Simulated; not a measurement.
**ZnSe with one H guest: a line through an energy map**

How does the energy of ZnSe with one H guest (9 atoms in the cell, cell charge +1) vary with place of H9 along a1, at place of H9 along a2 = 0.333?

Method: DFT PBEsol, scalar-relativistic, plane waves, PAW.

2 further runs of the same task are left out: 2 set aside as unsound or not needed.

### Step 1. The structure to begin with

The structure is tetragonal, space group P4/nmm (No. 129). Conventional cell: a = 4.026 Å, b = 4.026 Å, c = 5.541 Å, α = 90.00°, β = 90.00°, γ = 90.00°. Zn (site symmetry -4m2) has 4 Se at 2.50 Å and 4 Zn at 2.85 Å as nearest neighbours. Se (site symmetry 4mm) has 4 Zn at 2.50 Å as nearest neighbours.

As a file:

```cif
data_structure
_symmetry_space_group_name_H-M 'P4/nmm:1'
_symmetry_Int_Tables_number 129
_cell_length_a 4.0256
_cell_length_b 4.0256
_cell_length_c 5.5406
_cell_angle_alpha 90.000
_cell_angle_beta 90.000
_cell_angle_gamma 90.000
_cell_volume 89.79
loop_
_atom_site_label
_atom_site_type_symbol
_atom_site_symmetry_multiplicity
_atom_site_Wyckoff_symbol
_atom_site_fract_x
_atom_site_fract_y
_atom_site_fract_z
_atom_site_occupancy
Zn1 Zn 2 a 0.00000 0.00000 0.00000 1
Se1 Se 2 c 0.00000 0.50000 0.26768 1
```

It goes back to an entry of the Materials Project, which need not be the stable form.

It is the result of an earlier relaxation at this level (volume 22.45 Å³/atom; gap on the mesh: 1.72 eV).

### Step 2. What is varied

Atoms count from 1 in the order of the input.

A guest moved over a lattice plane through the rigid host; the plane is (1 0 1) of the conventional cell, half-way across the widest gap between atomic layers, origin above Zn3.

First coordinate, place of H9 along a1: 6 values from 0.000 to 0.833, periodic. Second coordinate, place of H9 along a2: 6 values from 0.000 to 0.833, periodic.

Nothing else is relaxed (host rigid, guest held in the plane). Points are written as (first, second).

The two vectors of the plane (Å): (-4.026, 0.000, 5.541); (0.000, -4.026, 0.000).

### Step 3. The run at (0/6, 2/6) of the map's two axes

Input file input.yaml:

```yaml
crystal:
  lattice:
    - [-4.0256375597, -4.0256375597, 0.0]
    - [-4.0256375597, 4.0256375597, 0.0]
    - [4.0256375597, 0.0, -5.5406228226]
  atoms:
    - { symbol: Zn, position: [0.5, 0.5, 0.0] }
    - { symbol: Zn, position: [0.0, 0.0, 0.0] }
    - { symbol: Zn, position: [0.0, 0.5, 0.0] }
    - { symbol: Zn, position: [0.5, 0.0, 0.0] }
    - { symbol: Se, position: [0.1161581573, 0.6161581573, 0.7323163146] }
    - { symbol: Se, position: [0.6161581573, 0.1161581573, 0.7323163146] }
    - { symbol: Se, position: [0.8838418427, 0.8838418427, 0.2676836854] }
    - { symbol: Se, position: [0.3838418427, 0.3838418427, 0.2676836854] }
    - { symbol: H, position: [0.0416371044, 0.208303771, -0.0863972203] }
total_charge: 1
basis:
  ecutwfc: 420
kpoints:
  mp_grid: { grid: [6, 6, 6] }
hamiltonian:
  xc: pbesol
  pseudopotentials: { kind: paw, paw: { folder: soft_1 } }
scf:
  occupations: { method: gaussian, width: 0.05 }
output:
  forces: true
  stress: true
  eigenvalues: true
  write_density: true
  write_potential: true
  elf: true
  volumetric_format: npy
```

Started as:

```sh
dft run input.yaml --threads 4 --pin off --max-ram 8192MiB --backend cpu --events-out ev --progress --plain --runs-dir out
```

Log:

```text
Warning: <dir> the record states the generating functional pbe (its physics header spells it `PBE`), which answers neither for hamiltonian.xc's functional nor for the pbesol family's — results may be inconsistent (PPs are generated against a specific XC)
Warning: <dir> the record states the generating functional pbe (its physics header spells it `PBE`), which answers neither for hamiltonian.xc's functional nor for the pbesol family's — results may be inconsistent (PPs are generated against a specific XC)
Warning: <dir> the record states the generating functional pbe (its physics header spells it `PBE`), which answers neither for hamiltonian.xc's functional nor for the pbesol family's — results may be inconsistent (PPs are generated against a specific XC)
Warning: RAYON_NUM_THREADS=4 ignored (pool sized by the plan → 4); use --threads N
Engine: dft, aarch64-unknown-linux-gnu
Pseudopotentials: kind: paw
Pseudopotential: Zn, paw, valence charge 12, recommended cutoff 420 eV (normal), <dir>
Pseudopotential: Se, paw, valence charge 16, recommended cutoff 420 eV (normal), <dir>
Pseudopotential: H, paw, valence charge 1, recommended cutoff 420 eV (normal), <dir>
Functional definition: PBEsol
  exchange = pbesol_x
  correlation = pbesol_c
Crystal: 9 atoms, lattice volume = 179.580 Å³
Basis set: ecut = 420 eV, 3539 PW (Γ), exchange–correlation on 80×80×96 points (8 copies of the dense FFT grid, shifted against one another)
Bands: 68, of which v1, the nominal top of the filled ones, is band 56 counted from 1 (55 counted from 0)
Symmetry: 1 space group operations
Space group: P1 (ITA 1), of the structure as read, at distance tolerance 5.6e-5 Å
k-points: 112 of 216 (time reversal used)
Non-local potential: Zn, projectors of the file, l = 0: 2, l = 1: 2, l = 2: 3, l = 3: 1
Non-local potential: Se, projectors of the file, l = 0: 2, l = 1: 2, l = 2: 3, l = 3: 1
Non-local potential: H, projectors of the file, l = 0: 2, l = 1: 1
PAW form: soft (Blöchl's): semilocal exchange-correlation on the pseudo side does not see the compensation charge
PAW frozen core: Zn, regenerated for the run's functional, and the local potential with it (the file was generated under x = pbe(κ = 0.804, μ = 0.2195149727645171), c = pbe(β = 0.06672455060314922))
PAW frozen core: Se, regenerated for the run's functional, and the local potential with it (the file was generated under x = pbe(κ = 0.804, μ = 0.2195149727645171), c = pbe(β = 0.06672455060314922))
PAW one-centre angular grid: Zn, 590 points (default); XC on 64 Gauss nodes
PAW one-centre angular grid: Se, 590 points (default); XC on 64 Gauss nodes
PAW one-centre angular grid: H, 110 points (default); XC on 64 Gauss nodes
Initial density: superposition of atomic densities (chi_scale 0.1, normalization cell, long waves kept (reshape's long-wave potential 0.12 eV rms))
Initial wavefunctions: pseudopotential atomic-orbital guess
Functional: x = pbesol(κ = 0.804, μ = 0.12345679012345678), c = pbesol(β = 0.046)
SCF iter   1: F=—  HF=-34849.737531 eV  |F-HF|=—  |Δ(HF+E_count)|=         —  Δρ=9.29e-2  dr2=1.60e1  ethr=3.10e-3  ⟨swp⟩=6.2  Hψ=32171  notcnv=0  defer=163
preconditioner: auto → Resta (q_TF=auto, 2.522 Å⁻¹)  ε∞=4.5  [insulator: Δε(μ)=0.665 eV  Ē_g=12.524 eV  σ=0.050 eV  W_gap=1.00  n_scr=44 (ndim 8)  ℏωp=23.5 eV  f_vac=0.078  D(μ)=0.00/eV (n_scr^D=0)  ε∞_Penn≈4.5]
SCF iter   2: F=—  HF=-34845.770917 eV  |F-HF|=—  |Δ(HF+E_count)|=    3.97e0  Δρ=1.72e-2  dr2=1.16e0  ethr=3.10e-3  ⟨swp⟩=3.0  Hψ=13784  notcnv=0  defer=668
SCF iter   3: F=—  HF=-34845.254243 eV  |F-HF|=—  |Δ(HF+E_count)|=   5.17e-1  Δρ=1.36e-2  dr2=5.25e-1  ethr=1.04e-3  ⟨swp⟩=2.0  Hψ=13112  notcnv=0  defer=668
SCF iter   4: F=—  HF=-34845.193428 eV  |F-HF|=—  |Δ(HF+E_count)|=   6.08e-2  Δρ=8.01e-3  dr2=8.01e-2  ethr=4.69e-4  ⟨swp⟩=3.0  Hψ=11878  notcnv=0  defer=668
SCF iter   5: F=—  HF=-34845.222275 eV  |F-HF|=—  |Δ(HF+E_count)|=   2.88e-2  Δρ=4.38e-3  dr2=2.16e-2  ethr=7.15e-5  ⟨swp⟩=2.0  Hψ=13109  notcnv=0  defer=668
SCF iter   6: F=—  HF=-34845.214098 eV  |F-HF|=—  |Δ(HF+E_count)|=   8.18e-3  Δρ=1.88e-3  dr2=3.72e-3  ethr=1.93e-5  ⟨swp⟩=2.0  Hψ=13560  notcnv=0  defer=668
SCF iter   7: F=—  HF=-34845.213840 eV  |F-HF|=—  |Δ(HF+E_count)|=   2.58e-4  Δρ=6.10e-4  dr2=5.84e-4  ethr=3.32e-6  ⟨swp⟩=2.1  Hψ=12070  notcnv=0  defer=668
SCF iter   8: F=—  HF=-34845.214517 eV  |F-HF|=—  |Δ(HF+E_count)|=   6.76e-4  Δρ=2.20e-4  dr2=1.02e-4  ethr=5.21e-7  ⟨swp⟩=2.0  Hψ=13108  notcnv=0  defer=668
SCF iter   9: F=—  HF=-34845.214578 eV  |F-HF|=—  |Δ(HF+E_count)|=   6.13e-5  Δρ=5.17e-5  dr2=4.67e-6  ethr=9.07e-8  ⟨swp⟩=2.0  Hψ=12935  notcnv=0  defer=668
SCF iter  10: F=—  HF=-34845.214606 eV  |F-HF|=—  |Δ(HF+E_count)|=   2.77e-5  Δρ=2.59e-5  dr2=1.05e-6  ethr=4.17e-9  ⟨swp⟩=2.0  Hψ=13220  notcnv=0  defer=668
SCF iter  11: F=—  HF=-34845.214606 eV  |F-HF|=—  |Δ(HF+E_count)|=   3.13e-7  Δρ=2.11e-5  dr2=4.90e-7  ethr=9.38e-10  ⟨swp⟩=2.0  Hψ=13220  notcnv=0  defer=668
SCF iter  12: F=-34845.214606 eV  HF=-34845.214606 eV  |F-HF|=3.04e-8  |Δ(HF+E_count)|=   1.58e-7  Δρ=5.72e-6  dr2=4.43e-8  ethr=8.93e-11  ⟨swp⟩=14.7  Hψ=64816  notcnv=0
SCF 1 converged in 12 iterations: F = -34845.214606 eV  dr2 = 4.43e-8
SCF converged after 12 iterations
Free energy (F): -34845.214606 eV
Harris-Foulkes:  -34845.214606 eV  (|F-HF|=3.04e-8)
Internal energy: -34845.214606 eV  (E = F + TS)
E sigma→0 (E₀):  -34845.214606 eV
Fermi energy:    7.053488 eV
--- Per-component energies (eV) ---
  E_band       = -1579.542441
  E_kinetic    = 1035.711229
  E_local      = -20021.939561  (includes V_loc(G=0)·N_el)
  E_nonlocal   = 1870.486015
  E_hartree    = 9267.859158
  E_xc         = -649.025731
  E_vxc        = -566.376074  (∫ρ·V_xc dr)
  E_paw        = -15783.510886  (= ΣΔE_a)
  E_vpaw       = -2433.138144  (= ΣTr[D̂ρ^β])
  E_aug_tail   = -0.003176  (compensation charges beyond the density's cutoff)
  E_ewald      = -10572.014884
  E_core_change = 7.223231  (= ΣΔE_core)
  E_smearing   = -0.000000  (= −TS)
  E_closure    = 0.000000  (closes the sum)
  E_deformation_potential = 12.577642  (in the stress; not in F)
  Σ components = -34845.214606   (vs F -34845.214606, Δ=0.00e0)
--- Forces (eV/Å), atoms counted from 1 ---
  atom   1  Zn    -0.29410632     0.11450809    -0.06045043
  atom   2  Zn     1.75588190    -1.04872144    -0.53044139
  atom   3  Zn    -1.08565772     1.85389044    -0.57235357
  atom   4  Zn     0.11720085    -0.29048265    -0.06233156
  atom   5  Se    -0.02387971    -0.01927753     0.09641559
  atom   6  Se     0.02049584     0.02481011     0.73091220
  atom   7  Se    -0.18302934    -0.18766752     0.02760328
  atom   8  Se    -0.11549904    -0.11351385    -0.17012258
  atom   9  H     -0.19138841    -0.33355149     0.54076895
  max |Σ_I F_I| component: 1.81e-5 eV/Å
--- Stress (GPa, compression-positive) ---
        3.109896      -2.080789       0.030371
       -2.080789       3.185117      -0.016500
        0.030371      -0.016500       1.139319
  P = ⅓ Tr σ = 2.4781 GPa (24.781 kbar)
--- Band table (eV; the first three rows and the last of 112) ---
  k-point 0: bands = ["-40.8301", "-40.7971", "-40.7939", "-40.7909", "-40.7587", "-40.7578", "-40.6933", "-40.6905", "-40.6619", "-40.6587", "-40.2142", "-40.2122", "-40.2012", "-40.1980", "-40.1922", "-40.1339", "-40.1331", "-40.1310", "-40.1308", "-40.1275", "-7.1530", "-5.9712", "-5.6940", "-5.4201", "-2.2517", "-0.6515", "-0.6171", "-0.6100", "-0.5119", "-0.4938", "-0.3129", "-0.2880", "-0.2405", "-0.1742", "-0.1507", "0.0621", "0.0973", "0.1725", "0.2617", "0.3006", "0.3650", "0.3801", "0.3870", "0.4963", "1.2586", "2.2672", "2.2947", "3.1330", "3.5727", "3.6429", "3.7977", "4.0780", "4.1640", "6.4842", "6.6306", "6.6525", "7.4545", "8.3769", "8.9099", "10.1283", "11.4676", "11.6514", "11.7687", "12.2098", "12.2493", "12.4808", "14.6205", "14.8766"]
  k-point 1: bands = ["-40.8301", "-40.7971", "-40.7939", "-40.7909", "-40.7587", "-40.7578", "-40.6933", "-40.6905", "-40.6619", "-40.6587", "-40.2142", "-40.2122", "-40.2012", "-40.1980", "-40.1922", "-40.1339", "-40.1331", "-40.1310", "-40.1308", "-40.1275", "-7.1075", "-6.0127", "-5.6903", "-5.4596", "-2.2389", "-0.6719", "-0.6235", "-0.6073", "-0.5072", "-0.4965", "-0.3126", "-0.2907", "-0.2407", "-0.1801", "-0.1543", "0.0436", "0.1011", "0.1638", "0.2611", "0.2950", "0.3648", "0.3780", "0.3879", "0.4930", "1.2807", "2.1797", "2.3071", "3.1863", "3.7522", "3.8480", "3.9084", "4.1596", "4.2411", "6.0302", "6.4556", "6.5156", "7.6936", "8.4222", "9.2642", "10.0897", "10.8927", "11.0737", "11.1782", "12.0796", "12.2045", "12.4442", "15.0464", "15.6753"]
  k-point 2: bands = ["-40.8301", "-40.7971", "-40.7939", "-40.7909", "-40.7587", "-40.7578", "-40.6933", "-40.6905", "-40.6619", "-40.6587", "-40.2142", "-40.2122", "-40.2012", "-40.1980", "-40.1922", "-40.1339", "-40.1331", "-40.1310", "-40.1308", "-40.1275", "-6.9991", "-6.1194", "-5.6806", "-5.5331", "-2.2147", "-0.7016", "-0.6353", "-0.6100", "-0.5027", "-0.5001", "-0.3121", "-0.2979", "-0.2413", "-0.1921", "-0.1613", "0.0275", "0.0919", "0.1464", "0.2598", "0.2847", "0.3636", "0.3751", "0.3889", "0.4872", "1.3146", "2.0502", "2.3563", "3.3712", "4.0103", "4.1896", "4.2084", "4.3559", "4.4502", "5.4158", "6.1696", "6.2300", "7.7187", "8.5202", "9.7793", "10.0387", "10.1860", "10.2741", "10.3684", "11.7344", "12.2002", "12.8782", "14.8278", "15.4934"]
  k-point 111: bands = ["-40.8301", "-40.7971", "-40.7939", "-40.7909", "-40.7587", "-40.7578", "-40.6933", "-40.6905", "-40.6619", "-40.6587", "-40.2142", "-40.2122", "-40.2012", "-40.1980", "-40.1922", "-40.1339", "-40.1331", "-40.1310", "-40.1308", "-40.1275", "-6.5934", "-6.2685", "-5.7640", "-5.7205", "-2.1088", "-0.5370", "-0.4982", "-0.4696", "-0.4150", "-0.3720", "-0.3096", "-0.3028", "-0.2707", "-0.2606", "0.0531", "0.0833", "0.1137", "0.1835", "0.1866", "0.1943", "0.2247", "0.2297", "0.2360", "0.2485", "0.7039", "1.3498", "1.8079", "1.9968", "4.4616", "4.5495", "5.2625", "5.5322", "5.7009", "5.7322", "5.8989", "5.9494", "7.7149", "9.0354", "9.5055", "10.2790", "10.5677", "12.2450", "12.3861", "12.5175", "12.5580", "12.5893", "13.0461", "13.3337"]
```

Run time: 53 s. Hardware: 4 threads of Arm Neoverse V2, shared host; peak memory 1.2 GiB.

Density in a lattice plane of the grid's cell (edges 5.69 and 5.69 Å, at 0.000 of the third edge), which holds Zn.

Values in e/Å³, 12 rows by 12 columns:
```
 6.32  1.50  0.29  0.17  0.29  1.42  5.83  1.42  0.29  0.17  0.29  1.49
 0.39  0.29  0.19  0.16  0.18  0.29  0.39  0.29  0.18  0.16  0.19  0.29
 0.18  0.17  0.16  0.16  0.16  0.17  0.17  0.17  0.16  0.16  0.16  0.17
 0.41  0.29  0.19  0.16  0.19  0.29  0.41  0.29  0.18  0.16  0.19  0.29
 5.56  1.41  0.29  0.17  0.29  1.34  5.15  1.34  0.29  0.17  0.29  1.40
41.75  5.84  0.39  0.17  0.41  5.15 37.64  5.15  0.41  0.17  0.39  5.83
 5.58  1.44  0.31  0.18  0.29  1.34  5.15  1.34  0.29  0.17  0.28  1.43
 0.53  0.51  0.29  0.18  0.19  0.29  0.41  0.29  0.19  0.16  0.18  0.31
 0.36  0.56  0.34  0.19  0.16  0.17  0.17  0.17  0.16  0.15  0.15  0.20
 0.51  0.50  0.29  0.18  0.19  0.29  0.39  0.28  0.19  0.16  0.18  0.30
 6.35  1.54  0.31  0.18  0.29  1.42  5.83  1.42  0.29  0.17  0.29  1.52
46.44  6.36  0.40  0.17  0.41  5.59 41.84  5.59  0.41  0.18  0.40  6.34
```
Columns run along the first of these edges and rows up along the second, over one cell in 12 and 12 even steps from the bottom left corner. Atoms in the plane (fractional): Zn at (0.50, 0.50), Zn at (0.00, 0.00), Zn at (1.00, 0.50), Zn at (0.50, 1.00).

ELF in the same plane.

Ten even steps from ' ' (0.00) to '@' (0.79):
```
      ..::::::::::..          ..::::--::::..    
    ..::::------::::..      ..::::------::::..  
....::::--====----::::......::::----====--::::..
::::::--==========--::::::::::--==========--::::
::------==========----::::::----==========------
::::::--==========--::::::::::--==========--::::
....::::--====----::::......::::----====--::::..
    ..::::------::::..      ..::::------::::..  
      ..::::::::::..          ..::::--::::..    
      ..::::::::::..          ..::::::::::..    
      ..::::::::::..          ..::::::::::..    
    ..::::::--::::::..      ..::::----::::::..  
::::----==------::::::......::::----==--::::::::
==**####++==--------::::::::::--======----::::--
**@@@@@@**==----------::::::----======----::--==
==**####++==--------::::::::::--======----::::--
::::------------::::::......::::----==--::::::::
    ..::::::--::::::..      ..::::----::::::..  
      ..::::::::::..          ..::::--::::..    
      ..::::::::::..          ..::::::::::..    
```
Columns run along the first of these edges and rows up along the second, over one cell in 24 and 20 even steps from the bottom left corner. Atoms in the plane (fractional): Zn at (0.50, 0.50), Zn at (0.00, 0.00), Zn at (1.00, 0.50), Zn at (0.50, 1.00).

Both are smooth fields of the valence electrons: close to the nuclei they are not physical.

Outside the cores ELF peaks at 0.99 at H; 0.88 beside Se, off the lines to its neighbours, 0.9 Å from Se; 0.80 on the Se–Zn line, 0.9 Å from Se.

[end of part 1 of 3]
